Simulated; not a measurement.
# TiOs3: structure types compared

Which of 2 starting structures gives the lowest energy for TiOs3? Each is relaxed alike.

Method: DFT PBE, scalar-relativistic, plane waves, PAW.

### Step 1. The structure to begin with

It takes space group Pm-3m (No. 221, cubic). Conventional cell: a = 3.888 Å, b = 3.888 Å, c = 3.888 Å, α = 90.00°, β = 90.00°, γ = 90.00°. Ti (site symmetry m-3m) has 12 Os at 2.75 Å as nearest neighbours. Os (site symmetry 4/mmm) has 4 Ti at 2.75 Å and 8 Os at 2.75 Å as nearest neighbours.

Structure file:

```
Ti Os
1.0
     3.88773    0.00000    0.00000
     0.00000    3.88773    0.00000
     0.00000    0.00000    3.88773
Ti Os
1 3
Direct
  0.00000 0.00000 0.00000
  0.50000 0.50000 0.00000
  0.50000 0.00000 0.50000
  0.00000 0.50000 0.50000
```

This is candidate A: structure listed in a database for this formula (Pm-3m, No. 221).

### Step 2. Quick check of gap, pressure and forces (candidate A)

The input, input.yaml:

```yaml
crystal:
  lattice:
    - [3.887734, 0.0, 0.0]
    - [0.0, 3.887734, 0.0]
    - [0.0, 0.0, 3.887734]
  atoms:
    - { symbol: Ti, position: [0.0, 0.0, 0.0] }
    - { symbol: Os, position: [0.5, 0.5, 0.0] }
    - { symbol: Os, position: [0.5, 0.0, 0.5] }
    - { symbol: Os, position: [0.0, 0.5, 0.5] }
basis:
  ecutwfc: 420
kpoints:
  mp_grid: { grid: [6, 6, 6] }
hamiltonian:
  xc: pbe
scf:
  occupations: { method: gaussian, width: 0.1 }
  lower_state_search: "off"
output:
  forces: true
  stress: true
  eigenvalues: true
```

Run with:

```console
$ dft run input.yaml --threads 1 --pin off --max-ram 2560MiB --backend cpu --events-out ev --progress --plain --runs-dir out
```

Standard output, cut to the lines that bear on the results:

```text
[...]
SCF converged after 6 iterations
Free energy (F): -36653.862684 eV
[...]
E sigma→0 (E₀):  -36653.850618 eV
Entropy (-TS):   -0.024132 eV (-6.033 meV/atom)
Fermi energy:    21.990591 eV
[...]
--- Forces (eV/Å), atoms counted from 1 ---
  atom   1  Ti     0.00000000     0.00000000     0.00000000
  atom   2  Os     0.00000000    -0.00000000     0.00000000
  atom   3  Os     0.00000000    -0.00000000     0.00000000
  atom   4  Os     0.00000000     0.00000000    -0.00000000
[...]
--- Stress (GPa, compression-positive) ---
       -1.297679       0.000000       0.000000
        0.000000      -1.297679       0.000000
        0.000000       0.000000      -1.297679
  P = ⅓ Tr σ = -1.2977 GPa (-12.977 kbar)
--- Band table (eV; the first three rows and the last of 20) ---
[...]
```

Run time: 3.5 s. Hardware: 1 thread of Intel Xeon Platinum 8259CL at 2.50GHz (Skylake/Cascade Lake), shared host; peak memory 0.4 GiB.

The probe gives pressure -1.3 GPa, largest force 0.00 eV/Å, gap on this mesh none (metal). By this gap the next run takes a mesh of 12×12×12.

### Step 3. The relaxation (candidate A)

Changes to input.yaml since step 2:

```diff
@@ -13,3 +13,3 @@
 kpoints:
-  mp_grid: { grid: [6, 6, 6] }
+  mp_grid: { grid: [12, 12, 12] }
 hamiltonian:
@@ -18,3 +18,2 @@
   occupations: { method: gaussian, width: 0.1 }
-  lower_state_search: "off"
 output:
@@ -23 +22,10 @@
   eigenvalues: true
+  write_density: true
+  write_potential: true
+  elf: true
+  volumetric_format: npy
+relax:
+  adjacent_minimum: "off"
+  f_tol: 0.01
+  max_steps: 80
+  cell: { stress_tol: 0.05 }
```

Run with:

```console
$ dft run input.yaml --threads 1 --pin off --max-ram 2560MiB --backend cpu --events-out ev --progress --plain --runs-dir out
```

Standard output:

```text
Warning: RAYON_NUM_THREADS=1 ignored (pool sized by the plan → 1); use --threads N
Engine: dft, x86_64-unknown-linux-gnu
Pseudopotentials: kind: paw
Pseudopotential: Ti, paw, valence charge 12, recommended cutoff 420 eV (normal), Ti.paw
Pseudopotential: Os, paw, valence charge 16, recommended cutoff 420 eV (normal), Os.paw
Functional definition: PBE
  parameter kappa = 0.804
  parameter beta = 0.06672455060314922
  exchange = pbe_x(kappa = kappa, mu = beta*pi^2/3)
  correlation = pbe_c(beta = beta)
Crystal: 4 atoms, lattice volume = 58.761 Å³
Basis set: ecut = 420 eV, 1189 PW (Γ), exchange–correlation on 54×54×54 points (8 copies of the dense FFT grid, shifted against one another)
Bands: 36, of which v1, the nominal top of the filled ones, is band 30 counted from 1 (29 counted from 0)
Symmetry: 48 space group operations
Space group: Pm-3m (ITA 221), of the structure as read, at distance tolerance 3.9e-5 Å
k-points: 84 of 1728
Non-local potential: Ti, projectors of the file, l = 0: 3, l = 1: 2, l = 2: 3, l = 3: 1
Non-local potential: Os, projectors of the file, l = 0: 3, l = 1: 2, l = 2: 2, l = 3: 1
PAW form: soft (Blöchl's): semilocal exchange-correlation on the pseudo side does not see the compensation charge
PAW one-centre angular grid: Ti, 590 points (default); XC on 64 Gauss nodes
PAW one-centre angular grid: Os, 590 points (default); XC on 64 Gauss nodes
Initial density: superposition of atomic densities (neutral atoms: chi_scale 0, normalization atom), corrected by the library's trained network
Initial wavefunctions: pseudopotential atomic-orbital guess
Functional: x = pbe(κ = 0.804, μ = 0.2195149727645171), c = pbe(β = 0.06672455060314922)
SCF iter   1: F=—  HF=-36653.808862 eV  |F-HF|=—  |Δ(HF+E_count)|=         —  Δρ=4.96e-3  dr2=1.54e-2  ethr=1.77e-3  ⟨swp⟩=4.5  Hψ=9436  notcnv=0
preconditioner: auto → Kerker (q_TF=auto, 2.738 Å⁻¹)  [metal: Δε(μ)=0.006 eV  Ē_g=4.936 eV  σ=0.100 eV  W_gap=0.04  n_scr=18 (ndim 8)  ℏωp=25.6 eV  f_vac=0.000  D(μ)=5.85/eV (n_scr^D=80)]
SCF iter   2: F=—  HF=-36653.810095 eV  |F-HF|=—  |Δ(HF+E_count)|=   1.23e-3  Δρ=2.60e-3  dr2=3.68e-3  ethr=2.57e-5  ⟨swp⟩=2.0  Hψ=4268  notcnv=0
SCF iter   3: F=—  HF=-36653.810280 eV  |F-HF|=—  |Δ(HF+E_count)|=   1.84e-4  Δρ=3.94e-4  dr2=5.84e-5  ethr=6.13e-6  ⟨swp⟩=2.0  Hψ=3352  notcnv=0
SCF iter   4: F=—  HF=-36653.810304 eV  |F-HF|=—  |Δ(HF+E_count)|=   2.47e-5  Δρ=6.78e-5  dr2=2.90e-6  ethr=9.74e-8  ⟨swp⟩=2.2  Hψ=4292  notcnv=0
SCF iter   5: F=—  HF=-36653.810304 eV  |F-HF|=—  |Δ(HF+E_count)|=   5.00e-7  Δρ=1.58e-5  dr2=1.76e-7  ethr=4.84e-9  ⟨swp⟩=2.1  Hψ=4187  notcnv=0
SCF iter   6: F=-36653.810304 eV  HF=-36653.810304 eV  |F-HF|=5.55e-9  |Δ(HF+E_count)|=   4.39e-8  Δρ=3.81e-6  dr2=8.30e-9  ethr=1.67e-10  ⟨swp⟩=8.8  Hψ=17302  notcnv=0
SCF 1 converged in 6 iterations: F = -36653.810304 eV  dr2 = 8.30e-9
relax step   1: F+E_penalty+E_count = -36653.81030374 eV  Δ(F+E_penalty+E_count) = +0.000e0 eV  max|allowed force component| = 2.275e-28 eV/Å  Δτ_max = 0.0000 Å  P = -1.264 GPa  Ω = 58.761 Å³  (6 SCF iters, dr2 threshold 1.00e-7 eV, accepted)
Crystal: 4 atoms, lattice volume = 58.064 Å³
Basis set: ecut = 420 eV, 1141 PW (Γ), exchange–correlation on 54×54×54 points (8 copies of the dense FFT grid, shifted against one another)
Initial density: handed on by an earlier stage of this run
Initial wavefunctions: those handed on with the density
iter 1 solved again at ethr=1.20e-5 eV; its pass at ethr=3.10e-3 eV (dr2=7.19e-3 eV) is discarded
SCF iter   1: F=—  HF=-36653.808884 eV  |F-HF|=—  |Δ(HF+E_count)|=         —  Δρ=2.45e-3  dr2=7.17e-3  ethr=1.20e-5  ⟨swp⟩=1.0  Hψ=13348  notcnv=0
preconditioner: auto → Kerker (q_TF=auto, 2.743 Å⁻¹)  [metal: Δε(μ)=0.004 eV  Ē_g=4.999 eV  σ=0.100 eV  W_gap=0.02  n_scr=18 (ndim 8)  ℏωp=25.8 eV  f_vac=0.000  D(μ)=5.76/eV (n_scr^D=80)]
SCF iter   2: F=—  HF=-36653.808366 eV  |F-HF|=—  |Δ(HF+E_count)|=   5.18e-4  Δρ=1.16e-3  dr2=1.78e-3  ethr=1.19e-5  ⟨swp⟩=1.0  Hψ=3029  notcnv=0
SCF iter   3: F=—  HF=-36653.808181 eV  |F-HF|=—  |Δ(HF+E_count)|=   1.84e-4  Δρ=1.33e-4  dr2=1.45e-5  ethr=2.97e-6  ⟨swp⟩=2.0  Hψ=3322  notcnv=0
SCF iter   4: F=—  HF=-36653.808191 eV  |F-HF|=—  |Δ(HF+E_count)|=   9.73e-6  Δρ=2.90e-5  dr2=4.35e-7  ethr=2.42e-8  ⟨swp⟩=2.0  Hψ=4168  notcnv=0
iter 5 did not close the SCF: its close was put off for the readings that it lacked (scf_convergence_deferred on its scf_iter line)
SCF iter   5: F=-36653.808191 eV  HF=-36653.808191 eV  |F-HF|=2.87e-8  |Δ(HF+E_count)|=   1.02e-7  Δρ=7.03e-6  dr2=4.45e-8  ethr=7.25e-10  ⟨swp⟩=2.0  Hψ=5286  notcnv=0
SCF iter   6: F=-36653.808191 eV  HF=-36653.808191 eV  |F-HF|=3.06e-10  |Δ(HF+E_count)|=   6.28e-9  Δρ=1.28e-6  dr2=9.24e-10  ethr=7.42e-11  ⟨swp⟩=4.9  Hψ=15321  notcnv=0
the search or the solves at the SCF's close seem to have found levels that the self-consistency loop had missed (the run counts 1). By its estimate they hold under 1e-12 electrons; where the run keeps them, the occupations were computed again with them
SCF 2 converged in 6 iterations: F = -36653.808191 eV  dr2 = 9.24e-10
relax step   2: F+E_penalty+E_count = -36653.80819106 eV  Δ(F+E_penalty+E_count) = +2.113e-3 eV  max|allowed force component| = 3.973e-30 eV/Å  Δτ_max = 0.0000 Å  P = +2.406 GPa  Ω = 58.064 Å³  energy of the carried Pulay correction = +2.830e-4 eV  (6 SCF iters, dr2 threshold 4.00e-7 eV, rejected (line search))
Crystal: 4 atoms, lattice volume = 58.519 Å³
iter 1 solved again at ethr=5.34e-6 eV; its pass at ethr=3.10e-3 eV (dr2=3.20e-3 eV) is discarded
SCF iter   1: F=—  HF=-36653.811660 eV  |F-HF|=—  |Δ(HF+E_count)|=         —  Δρ=1.61e-3  dr2=3.14e-3  ethr=5.34e-6  ⟨swp⟩=2.0  Hψ=12844  notcnv=0
preconditioner: auto → Kerker (q_TF=auto, 2.740 Å⁻¹)  [metal: Δε(μ)=0.004 eV  Ē_g=4.963 eV  σ=0.100 eV  W_gap=0.02  n_scr=18 (ndim 8)  ℏωp=25.7 eV  f_vac=0.000  D(μ)=5.82/eV (n_scr^D=80)]
SCF iter   2: F=—  HF=-36653.811436 eV  |F-HF|=—  |Δ(HF+E_count)|=   2.23e-4  Δρ=7.52e-4  dr2=7.64e-4  ethr=5.23e-6  ⟨swp⟩=1.0  Hψ=3030  notcnv=0
SCF iter   3: F=—  HF=-36653.811354 eV  |F-HF|=—  |Δ(HF+E_count)|=   8.24e-5  Δρ=8.84e-5  dr2=7.21e-6  ethr=1.27e-6  ⟨swp⟩=2.0  Hψ=3317  notcnv=0
SCF iter   4: F=—  HF=-36653.811374 eV  |F-HF|=—  |Δ(HF+E_count)|=   2.02e-5  Δρ=2.14e-5  dr2=2.32e-7  ethr=1.20e-8  ⟨swp⟩=2.0  Hψ=4126  notcnv=0
SCF iter   5: F=—  HF=-36653.811373 eV  |F-HF|=—  |Δ(HF+E_count)|=   1.32e-6  Δρ=4.79e-6  dr2=2.16e-8  ethr=3.86e-10  ⟨swp⟩=2.0  Hψ=5282  notcnv=0
SCF iter   6: F=—  HF=-36653.811373 eV  |F-HF|=—  |Δ(HF+E_count)|=   2.96e-9  Δρ=9.41e-7  dr2=5.03e-10  ethr=3.60e-11  ⟨swp⟩=2.0  Hψ=3935  notcnv=0
SCF iter   7: F=—  HF=-36653.811373 eV  |F-HF|=—  |Δ(HF+E_count)|=  2.91e-11  Δρ=2.31e-7  dr2=5.39e-11  ethr=1.00e-12  ⟨swp⟩=5.2  Hψ=12239  notcnv=0
SCF iter   8: F=-36653.811373 eV  HF=-36653.811373 eV  |F-HF|=1.46e-11  |Δ(HF+E_count)|=  7.28e-12  Δρ=3.95e-8  dr2=1.10e-12  ethr=1.00e-12  ⟨swp⟩=4.3  Hψ=9664  notcnv=0
SCF 3 converged in 8 iterations: F = -36653.811373 eV  dr2 = 1.10e-12
relax step   3: F+E_penalty+E_count = -36653.81137261 eV  Δ(F+E_penalty+E_count) = -1.069e-3 eV  max|allowed force component| = 1.004e-28 eV/Å  Δτ_max = 0.0000 Å  P = -0.018 GPa  Ω = 58.519 Å³  energy of the carried Pulay correction = +9.785e-5 eV  (8 SCF iters, accepted)
Initial wavefunctions: pseudopotential atomic-orbital guess (no wavefunctions were taken with the density)
iter 1 solved again at ethr=3.83e-8 eV; its pass at ethr=3.10e-3 eV (dr2=2.30e-5 eV) is discarded
SCF iter   1: F=—  HF=-36653.811247 eV  |F-HF|=—  |Δ(HF+E_count)|=         —  Δρ=1.22e-5  dr2=1.33e-8  ethr=3.83e-8  ⟨swp⟩=3.0  Hψ=17020  notcnv=0
preconditioner: auto → Kerker (q_TF=auto, 2.740 Å⁻¹)  [metal: Δε(μ)=0.003 eV  Ē_g=4.957 eV  σ=0.100 eV  W_gap=0.02  n_scr=18 (ndim 8)  ℏωp=25.7 eV  f_vac=0.000  D(μ)=5.82/eV (n_scr^D=80)]
SCF iter   2: F=—  HF=-36653.811265 eV  |F-HF|=—  |Δ(HF+E_count)|=   1.78e-5  Δρ=6.33e-6  dr2=3.63e-9  ethr=2.22e-11  ⟨swp⟩=2.2  Hψ=5579  notcnv=0
SCF iter   3: F=—  HF=-36653.811265 eV  |F-HF|=—  |Δ(HF+E_count)|=  3.64e-11  Δρ=6.25e-7  dr2=5.82e-11  ethr=6.04e-12  ⟨swp⟩=2.2  Hψ=4398  notcnv=0
iter 4 did not close the SCF: its close was put off for the readings that it lacked (scf_convergence_deferred on its scf_iter line)
SCF iter   4: F=-36653.811265 eV  HF=-36653.811265 eV  |F-HF|=0.00e0  |Δ(HF+E_count)|=  4.37e-11  Δρ=2.11e-7  dr2=8.87e-12  ethr=1.00e-12  ⟨swp⟩=1.0  Hψ=3024  notcnv=0
iter 5 did not close the SCF: its close was put off for the readings that it lacked (scf_convergence_deferred on its scf_iter line)
SCF iter   5: F=-36653.811265 eV  HF=-36653.811265 eV  |F-HF|=7.28e-12  |Δ(HF+E_count)|=    0.00e0  Δρ=6.01e-8  dr2=7.77e-13  ethr=1.00e-12  ⟨swp⟩=1.0  Hψ=3024  notcnv=0
iter 6 did not close the SCF: its close was put off for the readings that it lacked (scf_convergence_deferred on its scf_iter line)
SCF iter   6: F=-36653.811265 eV  HF=-36653.811265 eV  |F-HF|=1.46e-11  |Δ(HF+E_count)|=  7.28e-12  Δρ=5.17e-9  dr2=1.58e-14  ethr=1.00e-12  ⟨swp⟩=1.0  Hψ=3024  notcnv=0
iter 7 did not close the SCF: its close was put off for the readings that it lacked (scf_convergence_deferred on its scf_iter line)
SCF iter   7: F=-36653.811265 eV  HF=-36653.811265 eV  |F-HF|=3.64e-11  |Δ(HF+E_count)|=  7.28e-12  Δρ=1.78e-9  dr2=2.00e-15  ethr=1.00e-12  ⟨swp⟩=1.0  Hψ=3024  notcnv=0
SCF iter   8: F=-36653.811265 eV  HF=-36653.811265 eV  |F-HF|=1.46e-11  |Δ(HF+E_count)|=  2.91e-11  Δρ=4.74e-10  dr2=1.00e-16  ethr=1.00e-12  ⟨swp⟩=1.1  Hψ=6422  notcnv=0
SCF 4 converged in 8 iterations: F = -36653.811265 eV  dr2 = 1.00e-16
relax step   4: F+E_penalty+E_count = -36653.81126502 eV  Δ(F+E_penalty+E_count) = +1.076e-4 eV  max|allowed force component| = 4.812e-29 eV/Å  Δτ_max = 0.0000 Å  P = -0.015 GPa  Ω = 58.519 Å³  stress off target by 1.46e-2 GPa  SCF on the basis re-selected at this cell (its energy is not comparable with the rows above)  (8 SCF iters)
basis re-selected at this cell: Δ(F+E_penalty+E_count) = +1.076e-4 eV, ΔP = +0.003 GPa vs the last step (what re-selecting the basis moved, of the pressure what is left beyond the Pulay correction that the steps carried, after the strain that the cell walked since its last selection, with what the two solves' SCF thresholds leave and, on support functions, any second-order correction that the steps lacked; it is no measure of the basis error at this ecutwfc). This SCF's stress stands 1.46e-2 GPa from its target on what of the cell is left free (relax.cell.stress_tol is 5.00e-2 GPa) and its largest allowed force component is 4.81e-29 eV/Å (relax.f_tol is 1.00e-2 eV/Å): within both
SCF converged after 8 iterations
Free energy (F): -36653.811265 eV
Harris-Foulkes:  -36653.811265 eV  (|F-HF|=1.46e-11)
Internal energy: -36653.782180 eV  (E = F + TS)
E sigma→0 (E₀):  -36653.796722 eV
Entropy (-TS):   -0.029085 eV (-7.271 meV/atom)
Fermi energy:    22.103218 eV
--- Per-component energies (eV) ---
  E_band       = -398.864216
  E_kinetic    = 1959.502436
  E_local      = -3276.632091  (includes V_loc(G=0)·N_el)
  E_nonlocal   = 1.095020
  E_hartree    = 1345.315482
  E_xc         = -898.185423
  E_vxc        = -974.911722  (∫ρ·V_xc dr)
  E_paw        = -28082.414316  (= ΣΔE_a)
  E_vpaw       = -798.548691  (= ΣTr[D̂ρ^β])
  E_aug_tail   = -0.000131  (compensation charges beyond the density's cutoff)
  E_ewald      = -7702.463156
  E_smearing   = -0.029085  (= −TS)
  E_closure    = 0.000000  (closes the sum)
  Σ components = -36653.811265   (vs F -36653.811265, Δ=0.00e0)
--- Forces (eV/Å), atoms counted from 1 ---
  atom   1  Ti    -0.00000000     0.00000000     0.00000000
  atom   2  Os     0.00000000     0.00000000    -0.00000000
  atom   3  Os     0.00000000    -0.00000000     0.00000000
  atom   4  Os    -0.00000000     0.00000000    -0.00000000
  max |Σ_I F_I| component: 4.63e-29 eV/Å
--- Stress (GPa, compression-positive) ---
       -0.014606      -0.000000      -0.000000
       -0.000000      -0.014606       0.000000
       -0.000000       0.000000      -0.014606
  P = ⅓ Tr σ = -0.0146 GPa (-0.146 kbar)
--- Band table (eV; the first three rows and the last of 84) ---
  k-point 0: bands = ["-63.7774", "-63.6949", "-63.6949", "-34.2826", "-23.5189", "-23.5189", "-23.5189", "-23.0670", "-23.0670", "-23.0670", "-22.8909", "-22.8909", "-22.8909", "-10.5567", "-10.5567", "-10.5567", "12.7868", "15.6732", "16.3060", "16.3060", "16.7101", "16.7101", "16.7101", "20.6082", "20.6082", "20.6082", "23.0892", "23.0892", "24.8666", "25.0488", "25.0488", "25.0488", "25.4972", "25.4972", "25.4972", "25.7183"]
  k-point 1: bands = ["-63.7762", "-63.6961", "-63.6949", "-34.2827", "-23.5130", "-23.5130", "-23.5090", "-23.0689", "-23.0689", "-23.0677", "-22.9022", "-22.8953", "-22.8953", "-10.5597", "-10.5575", "-10.5575", "12.8872", "15.7434", "16.3461", "16.3952", "16.7501", "16.7788", "16.7788", "20.5287", "20.6484", "20.6484", "22.9780", "23.1102", "24.1773", "24.1773", "24.6538", "24.7351", "25.4976", "25.6196", "25.6589", "25.7750"]
  k-point 2: bands = ["-63.7726", "-63.6997", "-63.6948", "-34.2829", "-23.4961", "-23.4961", "-23.4799", "-23.0748", "-23.0748", "-23.0695", "-22.9349", "-22.9069", "-22.9069", "-10.5678", "-10.5596", "-10.5596", "13.1817", "15.9444", "16.4559", "16.6559", "16.8673", "16.9834", "16.9834", "20.3061", "20.7582", "20.7582", "22.6564", "23.1154", "23.1154", "23.1660", "23.7066", "24.3368", "25.3232", "25.4243", "25.4243", "25.4988"]
  k-point 83: bands = ["-63.7221", "-63.7221", "-63.7221", "-34.2804", "-23.7801", "-23.4023", "-23.4023", "-23.4023", "-22.9758", "-22.9758", "-22.8527", "-22.8527", "-22.8527", "-10.5663", "-10.5663", "-10.5663", "15.7995", "15.7995", "15.7995", "16.4166", "19.5970", "19.5970", "19.5970", "20.3933", "20.3933", "20.3933", "21.2600", "21.2600", "22.1823", "22.6738", "22.6738", "22.6738", "24.8729", "24.8729", "24.8729", "25.6881"]
--- Relaxed structure (3 steps of the walk, 2 accepted, 1 SCFs on fresh bases) ---
  F+E_penalty+E_count = -36653.81126502 eV   max|allowed force component| = 4.812e-29 eV/Å   (the final SCF, on the basis selected at the relaxed cell)
  cell:  # Å, volume = 58.5192 Å³
    - [3.8823921692524705, 7.222237291452134e-35, 6.419766481290786e-35]
    - [7.222237291452134e-35, 3.8823921692524705, 0.0]
    - [6.419766481290786e-35, 8.024708101613482e-36, 3.8823921692524705]
  atoms:
    - { symbol: Ti, position: [-7.274524007829638e-47, 6.805199878292241e-48, -1.102911704412881e-47] }
    - { symbol: Os, position: [0.5000000000000001, 0.5000000000000001, -1.1029163576195445e-47] }
    - { symbol: Os, position: [0.5000000000000001, -1.9475935299058687e-47, 0.5000000000000001] }
    - { symbol: Os, position: [-2.0179373561196077e-47, 0.5000000000000001, 0.5000000000000001] }
```

Run time: 59 s. Hardware: 1 thread of Intel Xeon Platinum 8259CL at 2.50GHz (Skylake/Cascade Lake), shared host; peak memory 0.5 GiB.

Step by step:

| step | energy from step 1 (eV/cell) | largest force component (eV/Å) | pressure (GPa) | volume (Å³) |
| --- | --- | --- | --- | --- |
| 1 | 0.0000 | 0.0000 | -1.26 | 58.76 |
| 2 | 0.0021 | 0.0000 | 2.41 | 58.06 |
| 3 | -0.0011 | 0.0000 | -0.02 | 58.52 |
| 4 | -0.0010 | 0.0000 | -0.01 | 58.52 |

Step 1 is the start. Step 4 repeats the geometry before it on a plane-wave basis chosen anew for that cell, so its energy need not be comparable with the rows above. Step 2 was tried and not accepted.

|  | before | after | change |
| --- | --- | --- | --- |
| a (Å) | 3.888 | 3.882 | -0.1 % |
| b (Å) | 3.888 | 3.882 | -0.1 % |
| c (Å) | 3.888 | 3.882 | -0.1 % |
| volume (Å³/atom) | 14.69 | 14.63 | -0.4 % |
| shortest distance (Å) | 2.749 | 2.745 | -0.1 % |
| space group (0.01 Å) | Pm-3m | Pm-3m | same |

The run keeps the 48 symmetry operations of the start, so it could not have lowered the symmetry.

Density in a lattice plane of the grid's cell (edges 3.88 and 3.88 Å, at 0.000 of the third edge), which holds Ti and Os.

Ten even steps from ' ' (0.19 e/Å³) to '@' (10.19 e/Å³):
```
@@%%##==::                              ::==##%%
##**++--..                              ..--++**
----::..                                  ..::--
                                                
                                                
                    ..........                  
                ..::--======--::..              
              ..::==++******++==::..            
              ..--++**######**++--..            
              ..--++##########++--..            
              ..--++**######**++--..            
              ..::==++******++==::..            
                ..::--======--::..              
                    ..........                  
                                                
                                                
----::..                                  ..::--
##**++--..                              ..--++**
@@%%##==::                              ::==##%%
@@@@%%++::                              ::++%%@@
```
Columns run along the first of these edges and rows up along the second, over one cell in 24 and 20 even steps from the bottom left corner. Atoms in the plane (fractional): Ti at (1.00, 1.00), Os at (0.50, 0.50).

ELF in the same plane.

Ten even steps from '0' (0.00) to '9' (0.70):
```
136874112334443321147863
678863123344444332136887
888632134444444443123688
554222344443334444322245
111123454444444445432111
111234545567776554543211
223444456899999865444432
334444468999999986444443
344443468987578986434444
344433468975357986433444
344443468987578986434444
334444468999999986444443
223444456899999865444432
111234545567776554543211
111123454444444445432111
554222344443334444322245
888632134444444443123688
678863123344444332136887
136874112334443321147863
004774112233333221147740
```
Columns run along the first of these edges and rows up along the second, over one cell in 24 and 20 even steps from the bottom left corner. Atoms in the plane (fractional): Ti at (1.00, 1.00), Os at (0.50, 0.50).

Both are smooth fields of the valence electrons: close to the nuclei they are not physical.

### Step 4. Candidate B: A15 type (Pm-3n, No. 223)

The structure is cubic, space group Pm-3n (No. 223). The conventional cell has a = 4.929 Å, b = 4.929 Å, c = 4.929 Å, α = 90.00°, β = 90.00°, γ = 90.00°. Ti (site symmetry m-3) has 12 Os at 2.76 Å as nearest neighbours. Os (site symmetry -4m2) is surrounded by 2 Os at 2.46 Å and 4 Ti at 2.76 Å.

```cif
data_structure
_symmetry_space_group_name_H-M 'Pm-3n'
_symmetry_Int_Tables_number 223
_cell_length_a 4.9292
_cell_length_b 4.9292
_cell_length_c 4.9292
_cell_angle_alpha 90.000
_cell_angle_beta 90.000
_cell_angle_gamma 90.000
_cell_volume 119.76
loop_
_atom_site_label
_atom_site_type_symbol
_atom_site_symmetry_multiplicity
_atom_site_Wyckoff_symbol
_atom_site_fract_x
_atom_site_fract_y
_atom_site_fract_z
_atom_site_occupancy
Ti1 Ti 2 a 0.00000 0.00000 0.00000 1
Os1 Os 6 c 0.00000 0.50000 0.25000 1
```

[end of part 1 of 3]
